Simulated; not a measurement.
# BF4HSi: a spread of methods and bases

Aim: run BF4HSi under a spread of inputs, and see what each costs and gives.

Program: an electronic-structure code, Gaussian basis. Level of theory: the settings change from run to run. These are calculated values, not measurements.

### 1 The molecule

The structure was relaxed beforehand with PBE0-D4 in a triple-zeta def2 set.

SMILES `FB[Si](F)(F)F`, 7 atoms, charge 0, spin multiplicity 1.

Atoms are counted from 1 here; the program's logs count them from 0.

Bond lengths: F1–B2 1.314 Å, B2–Si3 2.032 Å, B2–H7 1.199 Å, Si3–F4 1.581 Å, Si3–F5 1.581 Å, Si3–F6 1.579 Å. Angles: F1–B2–Si3 119.5°, F1–B2–H7 117.7°, Si3–B2–H7 122.8°, B2–Si3–F4 110.4°, B2–Si3–F5 110.4°, B2–Si3–F6 113.7°, F4–Si3–F5 107.3°, F4–Si3–F6 107.3°, F5–Si3–F6 107.3°.

### 2 PBE0/cc-pVTZ-DK

Options: charge -1, multiplicity 2, atoms shaken by 0.15 Å, a point charge of -1.00 e beside it.

in.yaml

```yaml
crystal:
  periodic: [false, false, false]
  atoms:
    - {symbol: F, position_ang: [0.637787, -1.322612, 1.704672]}
    - {symbol: B, position_ang: [0.374568, -0.854689, 0.510976]}
    - {symbol: Si, position_ang: [-0.372337, 0.610476, -0.481185]}
    - {symbol: F, position_ang: [-1.314241, 0.242908, -1.642254]}
    - {symbol: F, position_ang: [0.684235, 1.671383, -0.748338]}
    - {symbol: F, position_ang: [-1.445803, 0.892577, 0.711032]}
    - {symbol: H, position_ang: [1.567359, -1.659534, -0.377290]}
basis:
  gaussian: {orbitals: cc-pVTZ-DK, point_charges: [{charge: -1.00, position_ang: [5.371, 0.599, -0.020]}]}
total_charge: -1
magnetization: {spin_polarized: true, initial_magnetization: 1}
hamiltonian: {xc: {name: PBE0}}
output: {forces: true}
```

Run with:

```
dft run in.yaml --threads 4 --pin off --events-out ev --progress --plain --max-ram 10444MiB
```

The log of the run:

```text
Functional definition: PBE0
  name "PBE0"
  cite "Adamo & Barone, J. Chem. Phys. 110, 6158 (1999) doi:10.1063/1.478522"
  cite "Perdew, Burke & Ernzerhof, Phys. Rev. Lett. 77, 3865 (1996) doi:10.1103/PhysRevLett.77.3865"
  parent pbe
  parameter a = 0.25
  parameter kappa = 0.804
  parameter beta = 0.06672455060314922
  exchange = (1 - a)*pbe_x(kappa = kappa, mu = beta*pi^2/3) + a*exact_x
  correlation = pbe_c(beta = beta)
1142 factors; their error is unknown
mean field evaluation 1: about -19454.1029 eV, gradient 1.7e1 eV
mean field evaluation 2: about -19454.6957 eV, gradient 1.5e1 eV
mean field evaluation 4: about -19455.6043 eV, gradient 1.2e0 eV
mean field evaluation 8: about -19455.6099 eV, gradient 5.1e-2 eV
mean field evaluation 16: about -19455.6344 eV, gradient 6.6e-4 eV
mean field -19455.63441895 eV, -714.9813773936 hartree, gradient 7.4e-5 eV, S^2 0.756146; 0 other end points of the search recorded, 0 dependent functions left out
the calculation of the forces begins
reference -19455.63445054 eV, -714.9813785548 hartree; 29, 28 occupied and 169, 170 virtual orbitals, 1142 factors
Total energy: -19455.63445054 eV, -714.9813785548 hartree
Relativity: scalar
Atom 0 at     0.637787    -1.322612     1.704672 Å, force    -0.345497    -0.152978     2.962492 eV/Å
Atom 1 at     0.374568    -0.854689     0.510976 Å, force     2.707773    -2.130274    -4.908708 eV/Å
Atom 2 at    -0.372337     0.610476    -0.481185 Å, force     0.590240    -5.278143     6.007076 eV/Å
Atom 3 at    -1.314241     0.242908    -1.642254 Å, force    -1.354096     0.487135    -2.936358 eV/Å
Atom 4 at     0.684235     1.671383    -0.748338 Å, force     1.089613     3.516174    -1.770975 eV/Å
Atom 5 at    -1.445803     0.892577     0.711032 Å, force    -1.245504     2.236237    -0.102774 eV/Å
Atom 6 at     1.567359    -1.659534    -0.377290 Å, force    -1.894871     1.157537     0.761109 eV/Å
Dipole moment:    -0.424056     1.126530    -0.329430 e Å
```

Wall time 3.9 s (4 threads of Arm Neoverse V2, shared host); peak memory 0.57 GiB.

Largest force 8.018 eV/Å, ⟨S²⟩ 0.756.

### 3 B3LYP5/pcseg-2

Set apart from the defaults: charge +1, multiplicity 2, restricted open-shell orbitals, high accuracy.

in.yaml

```yaml
crystal:
  periodic: [false, false, false]
  atoms:
    - {symbol: F, position_ang: [0.615116, -1.329056, 1.631132]}
    - {symbol: B, position_ang: [0.718749, -0.927224, 0.383872]}
    - {symbol: Si, position_ang: [-0.452958, 0.594564, -0.278401]}
    - {symbol: F, position_ang: [-1.353932, 0.112673, -1.485105]}
    - {symbol: F, position_ang: [0.438850, 1.789099, -0.805490]}
    - {symbol: F, position_ang: [-1.418336, 1.179539, 0.825419]}
    - {symbol: H, position_ang: [1.513712, -1.487494, -0.317025]}
basis:
  gaussian: {orbitals: pcseg-2}
total_charge: 1
magnetization: {spin_polarized: false, initial_magnetization: 1}
hamiltonian: {xc: {name: B3LYP5}}
accuracy: high
output: {forces: true}
```

The command is unchanged.

The log of the run:

```text
Functional definition: B3LYP5
  name "B3LYP5"
  cite "Stephens, Devlin, Chabalowski & Frisch, J. Phys. Chem. 98, 11623 (1994) doi:10.1021/j100096a001"
  cite "Becke, Phys. Rev. A 38, 3098 (1988) doi:10.1103/PhysRevA.38.3098"
  cite "Lee, Yang & Parr, Phys. Rev. B 37, 785 (1988) doi:10.1103/PhysRevB.37.785"
  cite "Vosko, Wilk & Nusair, Can. J. Phys. 58, 1200 (1980) doi:10.1139/p80-159"
  parameter a0 = 0.2
  parameter ax = 0.72
  parameter ac = 0.81
  exchange = (1 - a0 - ax)*slater_x + ax*b88_x + a0*exact_x
  correlation = (1 - ac)*vwn5_c + ac*lyp_c
3463 factors; integrals over basis functions are off by at most 7.4e-9 eV
mean field evaluation 1: about -19419.4465 eV, gradient 9.9e1 eV
mean field evaluation 2: about -19419.6048 eV, gradient 9.8e1 eV
mean field evaluation 4: about -19431.7353 eV, gradient 2.1e1 eV
mean field evaluation 8: about -19432.8283 eV, gradient 6.6e-1 eV
mean field evaluation 16: about -19432.8533 eV, gradient 1.1e-3 eV
mean field evaluation 32: about -19254.6532 eV, gradient 3.0e2 eV
mean field evaluation 64: about -19408.6565 eV, gradient 6.5e1 eV
mean field -19432.85326207 eV, -714.1441853201 hartree, gradient 8.6e-9 eV, S^2 0.750000; 0 other end points of the search recorded, 0 dependent functions left out
the calculation of the forces begins
reference -19432.85330277 eV, -714.1441868159 hartree; 28, 27 occupied and 170, 171 virtual orbitals, 3463 factors
Total energy: -19432.85330277 eV, -714.1441868159 hartree
Atom 0 at     0.615116    -1.329056     1.631132 Å, force    -0.109880     1.150940    -2.516030 eV/Å
Atom 1 at     0.718749    -0.927224     0.383872 Å, force     0.879155    -2.696856     4.280488 eV/Å
Atom 2 at    -0.452958     0.594564    -0.278401 Å, force    -3.073897     4.188248    -2.215950 eV/Å
Atom 3 at    -1.353932     0.112673    -1.485105 Å, force     0.930206    -0.576526     0.891486 eV/Å
Atom 4 at     0.438850     1.789099    -0.805490 Å, force     0.207121    -1.251697     0.617312 eV/Å
Atom 5 at    -1.418336     1.179539     0.825419 Å, force     0.981760    -1.019494    -0.075431 eV/Å
Atom 6 at     1.513712    -1.487494    -0.317025 Å, force     0.185536     0.205384    -0.981874 eV/Å
Dipole moment:     0.791376    -0.909270     0.159063 e Å
```

Wall time 16 s (4 threads of Arm Neoverse V2, shared host); peak memory 1.2 GiB.

Largest force 5.648 eV/Å.

### 4 B3LYP/pcseg-2

Changes to in.yaml since step 3:

```diff
@@ -12,6 +12,2 @@
   gaussian: {orbitals: pcseg-2}
-total_charge: 1
-magnetization: {spin_polarized: false, initial_magnetization: 1}
-hamiltonian: {xc: {name: B3LYP5}}
-accuracy: high
-output: {forces: true}
+hamiltonian: {xc: {name: B3LYP}}
```

Same command.

The log of the run:

```text
Functional definition: B3LYP
  name "B3LYP"
  cite "Stephens, Devlin, Chabalowski & Frisch, J. Phys. Chem. 98, 11623 (1994) doi:10.1021/j100096a001"
  cite "Becke, Phys. Rev. A 38, 3098 (1988) doi:10.1103/PhysRevA.38.3098"
  cite "Lee, Yang & Parr, Phys. Rev. B 37, 785 (1988) doi:10.1103/PhysRevB.37.785"
  cite "Vosko, Wilk & Nusair, Can. J. Phys. 58, 1200 (1980) doi:10.1139/p80-159"
  parameter a0 = 0.2
  parameter ax = 0.72
  parameter ac = 0.81
  exchange = (1 - a0 - ax)*slater_x + ax*b88_x + a0*exact_x
  correlation = (1 - ac)*vwn_rpa_c + ac*lyp_c
1133 factors; their error is unknown
mean field evaluation 1: about -19445.3996 eV, gradient 6.1e1 eV
mean field evaluation 2: about -19437.7845 eV, gradient 9.8e1 eV
mean field evaluation 4: about -19450.3531 eV, gradient 2.4e0 eV
mean field evaluation 8: about -19450.3644 eV, gradient 2.3e-2 eV
mean field evaluation 16: about -19450.3783 eV, gradient 2.5e-5 eV
mean field -19450.37830147 eV, -714.7882186391 hartree, gradient 2.5e-5 eV, S^2 0.000000; 0 other end points of the search recorded, 0 dependent functions left out
reference -19450.37855108 eV, -714.7882278123 hartree; 28, 28 occupied and 170, 170 virtual orbitals, 1133 factors
Total energy: -19450.37855108 eV, -714.7882278123 hartree
```

Wall time 1.6 s (4 threads of Arm Neoverse V2, shared host); peak memory 0.34 GiB.

### 5 r2SCANh/6-31G*

Set apart from the defaults: multiplicity 3, atoms shaken by 0.15 Å, relativity set to scalar.

in.yaml

```yaml
crystal:
  periodic: [false, false, false]
  atoms:
    - {symbol: F, position_ang: [0.546744, -1.560324, 1.834221]}
    - {symbol: B, position_ang: [0.545396, -0.807309, 0.260225]}
    - {symbol: Si, position_ang: [-0.573550, 0.770535, -0.056457]}
    - {symbol: F, position_ang: [-1.447161, 0.111506, -1.441109]}
    - {symbol: F, position_ang: [0.393023, 1.841645, -0.765837]}
    - {symbol: F, position_ang: [-1.303059, 1.306878, 0.921482]}
    - {symbol: H, position_ang: [1.795101, -1.437798, -0.340657]}
basis:
  gaussian: {orbitals: "6-31G*"}
magnetization: {spin_polarized: true, initial_magnetization: 2}
hamiltonian: {xc: {name: r2SCANh}, pseudopotentials: {relativity: scalar}}
output: {forces: true}
```

Launched as before.

The log of the run:

```text
Functional definition: r2SCANh
  name "r2SCANh"
  cite "Bursch, Neugebauer, Ehlert & Grimme, J. Chem. Phys. 156, 134105 (2022) doi:10.1063/5.0086040"
  cite "Furness, Kaplan, Ning, Perdew & Sun, J. Phys. Chem. Lett. 11, 8208 (2020) doi:10.1021/acs.jpclett.0c02405"
  cite "Furness, Kaplan, Ning, Perdew & Sun, J. Phys. Chem. Lett. 11, 9248 (2020) doi:10.1021/acs.jpclett.0c03077"
  parent r2scan
  parameter a = 0.1
  parameter k0 = 0.174
  parameter k1 = 0.065
  parameter a1 = 4.9479
  exchange = (1 - a)*r2scan_x(k0 = k0, k1 = k1, a1 = a1) + a*exact_x
  correlation = r2scan_c
840 factors; integrals over basis functions are off by at most 8.0e-4 eV
mean field evaluation 1: about -19447.0821 eV, gradient 3.8e1 eV
mean field evaluation 2: about -19427.8178 eV, gradient 8.1e1 eV
mean field evaluation 4: about -19451.5284 eV, gradient 4.7e0 eV
mean field evaluation 8: about -19451.6726 eV, gradient 3.7e-1 eV
mean field evaluation 16: about -19451.6733 eV, gradient 1.6e-3 eV
mean field -19451.67325457 eV, -714.8358072876 hartree, gradient 1.4e-5 eV, S^2 2.008699; 2 other end points of the search recorded, 0 dependent functions left out
the calculation of the forces begins
reference -19451.67326498 eV, -714.8358076703 hartree; 29, 27 occupied and 67, 69 virtual orbitals, 840 factors
Total energy: -19451.67326498 eV, -714.8358076703 hartree
Relativity: scalar
Atom 0 at     0.546744    -1.560324     1.834221 Å, force     0.015672     2.149972    -4.178897 eV/Å
Atom 1 at     0.545396    -0.807309     0.260225 Å, force     1.930058    -4.008660     3.951812 eV/Å
Atom 2 at    -0.573550     0.770535    -0.056457 Å, force    10.829525    -9.229877   -19.017526 eV/Å
Atom 3 at    -1.447161     0.111506    -1.441109 Å, force     1.355222     1.839866     3.258101 eV/Å
Atom 4 at     0.393023     1.841645    -0.765837 Å, force    -0.653282    -0.071130     0.370084 eV/Å
Atom 5 at    -1.303059     1.306878     0.921482 Å, force   -11.301733     7.828729    14.669325 eV/Å
Atom 6 at     1.795101    -1.437798    -0.340657 Å, force    -2.175463     1.491099     0.947102 eV/Å
Dipole moment:     0.048297     0.180775     0.112450 e Å
```

Wall time 4.2 s (4 threads of Arm Neoverse V2, shared host); peak memory 0.3 GiB.

Largest force 23.752 eV/Å, dipole 1.05 D, ⟨S²⟩ 2.009.

### 6 B3LYP/6-31G*

Set apart from the defaults: a point charge of -1.00 e beside it.

in.yaml

```yaml
crystal:
  periodic: [false, false, false]
  atoms:
    - {symbol: F, position_ang: [0.615116, -1.329056, 1.631132]}
    - {symbol: B, position_ang: [0.718749, -0.927224, 0.383872]}
    - {symbol: Si, position_ang: [-0.452958, 0.594564, -0.278401]}
    - {symbol: F, position_ang: [-1.353932, 0.112673, -1.485105]}
    - {symbol: F, position_ang: [0.438850, 1.789099, -0.805490]}
    - {symbol: F, position_ang: [-1.418336, 1.179539, 0.825419]}
    - {symbol: H, position_ang: [1.513712, -1.487494, -0.317025]}
basis:
  gaussian: {orbitals: "6-31G*", point_charges: [{charge: -1.00, position_ang: [5.871, 0.119, -1.000]}]}
hamiltonian: {xc: {name: B3LYP}}
output: {forces: true}
```

Launched as before.

The log of the run:

```text
Functional definition: B3LYP
  name "B3LYP"
  cite "Stephens, Devlin, Chabalowski & Frisch, J. Phys. Chem. 98, 11623 (1994) doi:10.1021/j100096a001"
  cite "Becke, Phys. Rev. A 38, 3098 (1988) doi:10.1103/PhysRevA.38.3098"
  cite "Lee, Yang & Parr, Phys. Rev. B 37, 785 (1988) doi:10.1103/PhysRevB.37.785"
  cite "Vosko, Wilk & Nusair, Can. J. Phys. 58, 1200 (1980) doi:10.1139/p80-159"
  parameter a0 = 0.2
  parameter ax = 0.72
  parameter ac = 0.81
  exchange = (1 - a0 - ax)*slater_x + ax*b88_x + a0*exact_x
  correlation = (1 - ac)*vwn_rpa_c + ac*lyp_c
838 factors; integrals over basis functions are off by at most 1.1e-3 eV
mean field evaluation 1: about -19439.4285 eV, gradient 5.4e1 eV
mean field evaluation 2: about -19433.6560 eV, gradient 8.3e1 eV
mean field evaluation 4: about -19443.4720 eV, gradient 2.4e0 eV
mean field evaluation 8: about -19443.6220 eV, gradient 2.0e-1 eV
mean field evaluation 16: about -19443.6221 eV, gradient 5.6e-5 eV
mean field -19443.62208995 eV, -714.5399324451 hartree, gradient 5.6e-5 eV, S^2 0.000000; 0 other end points of the search recorded, 0 dependent functions left out
the calculation of the forces begins
reference -19443.62230782 eV, -714.5399404517 hartree; 28, 28 occupied and 68, 68 virtual orbitals, 838 factors
Total energy: -19443.62230782 eV, -714.5399404517 hartree
Atom 0 at     0.615116    -1.329056     1.631132 Å, force    -0.114176    -0.112681     0.439829 eV/Å
Atom 1 at     0.718749    -0.927224     0.383872 Å, force     0.296790     0.033286    -0.429812 eV/Å
Atom 2 at    -0.452958     0.594564    -0.278401 Å, force     1.045072    -0.640663     0.170927 eV/Å
Atom 3 at    -1.353932     0.112673    -1.485105 Å, force    -0.607351    -0.236192    -0.648038 eV/Å
Atom 4 at     0.438850     1.789099    -0.805490 Å, force     0.239213     0.553543    -0.212880 eV/Å
Atom 5 at    -1.418336     1.179539     0.825419 Å, force    -0.658027     0.354222     0.643945 eV/Å
Atom 6 at     1.513712    -1.487494    -0.317025 Å, force    -0.150375     0.066754     0.014840 eV/Å
Dipole moment:     0.327095    -0.265038     0.032504 e Å
```

Run time: 0.95 s. Hardware: 4 threads of Arm Neoverse V2, shared host.

Largest force 1.238 eV/Å, dipole 2.03 D.

(Part 1 of 2 ends here.)
